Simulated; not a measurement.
**Si₂N₂H₈: inputs that go wrong**

Aim: try 3 inputs for Si₂N₂H₈ as typed, read how each ends, and find what has to change.

The runs use an electronic-structure code, Gaussian basis; the settings change from run to run.

**1. The molecule**

The structure was relaxed beforehand with PBE0-D4 in a triple-zeta def2 set.

SMILES `NN([SiH3])[SiH3]`, 12 atoms, charge 0, spin multiplicity 1.

Atoms are counted from 1 here; the program's logs count them from 0.

Bond lengths: N1–N2 1.433 Å, N1–H5 1.015 Å, N1–H6 1.015 Å, N2–Si3 1.727 Å, N2–Si4 1.730 Å, Si3–H7 1.483 Å, Si3–H8 1.491 Å, Si3–H9 1.491 Å, Si4–H10 1.487 Å, Si4–H11 1.487 Å, Si4–H12 1.487 Å. Angles: N2–N1–H5 109.9°, N2–N1–H6 109.9°, H5–N1–H6 108.3°, N1–N2–Si3 117.6°, N1–N2–Si4 110.1°, Si3–N2–Si4 132.2°, N2–Si3–H7 108.9°, N2–Si3–H8 110.2°, N2–Si3–H9 110.2°, H7–Si3–H8 110.3°, H7–Si3–H9 110.3°, H8–Si3–H9 107.0°, N2–Si4–H10 111.2°, N2–Si4–H11 111.2°, N2–Si4–H12 106.8°, H10–Si4–H11 108.3°, H10–Si4–H12 109.6°, H11–Si4–H12 109.6°.

**2. Input 1**

Contents of in.yaml:

```yaml
crystal:
  periodic: [false, false, false]
  atoms:
    - {symbol: N, position_ang: [-1.140535, 1.003326, -0.642095]}
    - {symbol: N, position_ang: [-0.037405, -0.125212, -0.033329]}
    - {symbol: Si, position_ang: [-0.211825, -0.314530, 1.571322]}
    - {symbol: Si, position_ang: [1.028297, -0.340685, -1.350682]}
    - {symbol: H, position_ang: [-2.035212, 0.524991, -0.526504]}
    - {symbol: H, position_ang: [-1.031392, 1.861434, -0.143111]}
    - {symbol: H, position_ang: [1.162991, -1.223310, 1.854412]}
    - {symbol: H, position_ang: [-1.344055, -0.945733, 1.889337]}
    - {symbol: H, position_ang: [-0.063186, 1.088439, 2.563428]}
    - {symbol: H, position_ang: [1.555772, 0.776130, -2.063250]}
    - {symbol: H, position_ang: [0.115403, -1.238107, -2.273742]}
    - {symbol: H, position_ang: [2.007584, -1.380999, -0.975722]}
basis:
  gaussian: {orbitals: aug-cc-pVDZ, fitting: {mean_field: def2-universal-jkfit}}
hamiltonian: {xc: {name: HF}}
relax: {f_tol: 0.001, max_steps: 2}
```

Launch:

```
dft run in.yaml --threads 4 --pin off --events-out ev --progress --plain --max-ram 10444MiB
```

The log of the run:

```text
Functional definition: HF
  name "HF"
  cite "Fock, Z. Phys. 61, 126 (1930) doi:10.1007/BF01340294"
  parent pbe
  exchange = exact_x
  correlation = 0
554 factors; integrals over basis functions are off by at most 4.3e-1 eV
mean field evaluation 1: about -18808.4877 eV, gradient 3.4e1 eV
mean field evaluation 2: about -18811.1570 eV, gradient 1.8e1 eV
mean field evaluation 4: about -18812.0127 eV, gradient 1.3e0 eV
mean field evaluation 8: about -18812.0178 eV, gradient 1.2e-5 eV
mean field -18812.01784867 eV, -691.3289046948 hartree, gradient 1.2e-5 eV, S^2 0.000000; 0 other end points of the search recorded, 0 dependent functions left out
the calculation of the forces begins
reference -18812.01784867 eV, -691.3289046948 hartree; 25, 25 occupied and 147, 147 virtual orbitals, 554 factors
relax step   1: F+E_penalty+E_count = -18812.01784867 eV  Δ(F+E_penalty+E_count) = +0.000e0 eV  max|allowed force component| = 5.819e0 eV/Å  Δτ_max = 0.0000 Å  (30 SCF iters, accepted)
these checks for a lower state are left out or cut short: starts, cluster_reference, orbital_swaps, neighbouring_geometries, increment
554 factors; integrals over basis functions are off by at most 3.4e-1 eV
mean field -18814.01637085 eV, -691.4023490304 hartree, gradient 2.5e-5 eV, S^2 0.000000; 0 other end points of the search recorded, 0 dependent functions left out
the calculation of the forces begins
reference -18814.01637085 eV, -691.4023490304 hartree; 25, 25 occupied and 147, 147 virtual orbitals, 554 factors
relax step   2: F+E_penalty+E_count = -18814.01637085 eV  Δ(F+E_penalty+E_count) = -1.999e0 eV  max|allowed force component| = 3.265e0 eV/Å  Δτ_max = 0.1948 Å  (27 SCF iters, accepted)
Error: geometry relaxation did not converge after 2 steps: max|allowed force component| = 3.27e0 eV/Å (threshold 1.0e-3). Raise `relax.max_steps` over both its present limit and 2, loosen `relax.f_tol`, or start from a geometry closer to equilibrium. Where this run's directory can be resumed (`checkpoint.write`), a resume goes on for up to `relax.max_steps` more
```

It took 1.1 s on 4 threads of INTEL XEON PLATINUM 8581C at 2.10GHz, shared host.

Diagnosis: It stopped unconverged. The relaxation is allowed too few steps for its threshold. The start was also shaken off the relaxed geometry, so there is far to go. Cure: raise relax.max_steps.

**3. Input 2**

Contents of in.yaml:

```yaml
crystal:
  periodic: [false, false, false]
  atoms:
    - {symbol: N, position_ang: [-1.100790, 1.159463, -0.868007]}
    - {symbol: N, position_ang: [-0.019639, 0.285157, 0.136918]}
    - {symbol: Si, position_ang: [-0.309333, -0.354163, 1.527690]}
    - {symbol: Si, position_ang: [0.876049, -0.288889, -1.074186]}
    - {symbol: H, position_ang: [-1.844997, 0.673822, -0.566521]}
    - {symbol: H, position_ang: [-1.076264, 1.783760, -0.345014]}
    - {symbol: H, position_ang: [1.117826, -1.014870, 1.817285]}
    - {symbol: H, position_ang: [-1.813788, -0.761550, 1.895435]}
    - {symbol: H, position_ang: [0.012964, 1.114316, 2.388105]}
    - {symbol: H, position_ang: [1.643950, 0.740556, -1.779250]}
    - {symbol: H, position_ang: [0.367008, -1.252533, -2.421024]}
    - {symbol: H, position_ang: [1.745076, -1.392478, -0.497649]}
basis:
  gaussian: {orbitals: cc-pVTZ}
total_charge: 1
magnetization: {spin_polarized: true, initial_magnetization: 1}
hamiltonian: {xc: {name: B2PLYP}, dispersion: rvv10}
```

Launched as before.

The log of the run:

```text
Error: invalid value for `hamiltonian.dispersion`: this functional's text states its nonlocal part
```

Run time: 0.05 s. Hardware: 4 threads of INTEL XEON PLATINUM 8581C at 2.10GHz, shared host.

What is wrong: Refused before any calculation. The dispersion term doesn't go with the functional. It also asks for charge 1 and multiplicity 2, another species or state than the molecule above. Its coordinates are also moved off the relaxed structure. To mend it, leave the dispersion key out, or pick one that has parameters for this functional, and set charge and spin to those of the species named.

**4. Input 3**

Contents of in.yaml:

```yaml
crystal:
  periodic: [false, false, false]
  atoms:
    - {symbol: N, position_ang: [-2.089932, 1.800947, -1.170871]}
    - {symbol: N, position_ang: [-0.170883, 0.165811, -0.184633]}
    - {symbol: Si, position_ang: [-0.214375, -0.460296, 3.017279]}
    - {symbol: Si, position_ang: [1.812054, -0.819960, -2.588673]}
    - {symbol: H, position_ang: [-3.822849, 1.056598, -0.823985]}
    - {symbol: H, position_ang: [-1.987883, 3.515516, -0.318048]}
    - {symbol: H, position_ang: [1.915519, -2.175324, 3.634610]}
    - {symbol: H, position_ang: [-2.664877, -1.646771, 3.744617]}
    - {symbol: H, position_ang: [0.005744, 1.937406, 4.481599]}
    - {symbol: H, position_ang: [3.087422, 1.363234, -3.814168]}
    - {symbol: H, position_ang: [0.393903, -2.235359, -4.558365]}
    - {symbol: H, position_ang: [3.736157, -2.501802, -1.419381]}
basis:
  gaussian: {orbitals: cc-pVTZ, final_grid: {core_spheres: 8, valence_spheres: 7, degree: 23}}
hamiltonian: {xc: {name: B3LYP5}}
scf: {lower_state_search: light}
```

Launched as before.

The log of the run:

```text
Functional definition: B3LYP5
  name "B3LYP5"
  cite "Stephens, Devlin, Chabalowski & Frisch, J. Phys. Chem. 98, 11623 (1994) doi:10.1021/j100096a001"
  cite "Becke, Phys. Rev. A 38, 3098 (1988) doi:10.1103/PhysRevA.38.3098"
  cite "Lee, Yang & Parr, Phys. Rev. B 37, 785 (1988) doi:10.1103/PhysRevB.37.785"
  cite "Vosko, Wilk & Nusair, Can. J. Phys. 58, 1200 (1980) doi:10.1139/p80-159"
  parameter a0 = 0.2
  parameter ax = 0.72
  parameter ac = 0.81
  exchange = (1 - a0 - ax)*slater_x + ax*b88_x + a0*exact_x
  correlation = (1 - ac)*vwn5_c + ac*lyp_c
1398 factors; their error is unknown
mean field evaluation 1: about -18790.4654 eV, gradient 1.0e2 eV
mean field evaluation 2: about -18295.6320 eV, gradient 1.9e2 eV
mean field evaluation 4: about -18558.2519 eV, gradient 2.0e2 eV
mean field evaluation 8: about -18824.3732 eV, gradient 4.0e0 eV
mean field evaluation 16: about -18824.7711 eV, gradient 2.4e-1 eV
mean field evaluation 32: about -18824.8394 eV, gradient 5.2e-6 eV
mean field evaluation 64: about -18823.4978 eV, gradient 8.6e0 eV
mean field evaluation 96: about -18824.7561 eV, gradient 9.7e-1 eV
mean field -18824.83944474 eV, -691.8000896599 hartree, gradient 5.2e-6 eV, S^2 0.000000; 10 other end points of the search recorded, 0 dependent functions left out
reference -18824.84000724 eV, -691.8001103313 hartree; 25, 25 occupied and 215, 215 virtual orbitals, 1398 factors
Total energy: -18824.84000724 eV, -691.8001103313 hartree
```

It took 10 s on 4 threads of INTEL XEON PLATINUM 8581C at 2.10GHz, shared host; peak memory 0.57 GiB.

**Diagnosis.** It ended without an error, which proves nothing about the input. The coordinates are in bohr but typed as ångström. The shortest distance is 1.92 Å (N1–H5), against 1.01 Å in the relaxed molecule. Its energy is no property of the relaxed molecule. Cure: take the coordinates from the file in ångström.

**5. Summary**

| input | level | ended | cause | time |
| --- | --- | --- | --- | --- |
| 1 | HF/aug-cc-pVDZ | not converged | the relaxation is allowed too few steps for its threshold | 1.1 s |
| 2 | B2PLYP/cc-pVTZ | refused | the dispersion term doesn't go with the functional | 0.05 s |
| 3 | B3LYP5/cc-pVTZ | converged | the coordinates are in bohr but typed as ångström | 10 s |

**Reading.** 1 not converged, 1 refused, 1 converged. A refusal costs next to no computing time. The dangerous case is the input that converges on a wrong geometry, charge, spin, basis or grid: often only a look at the input shows it.

Hardware for the timed runs behind this: 4 threads of Intel Xeon Platinum 8581C. The machines were shared with other jobs. The program was a development build.
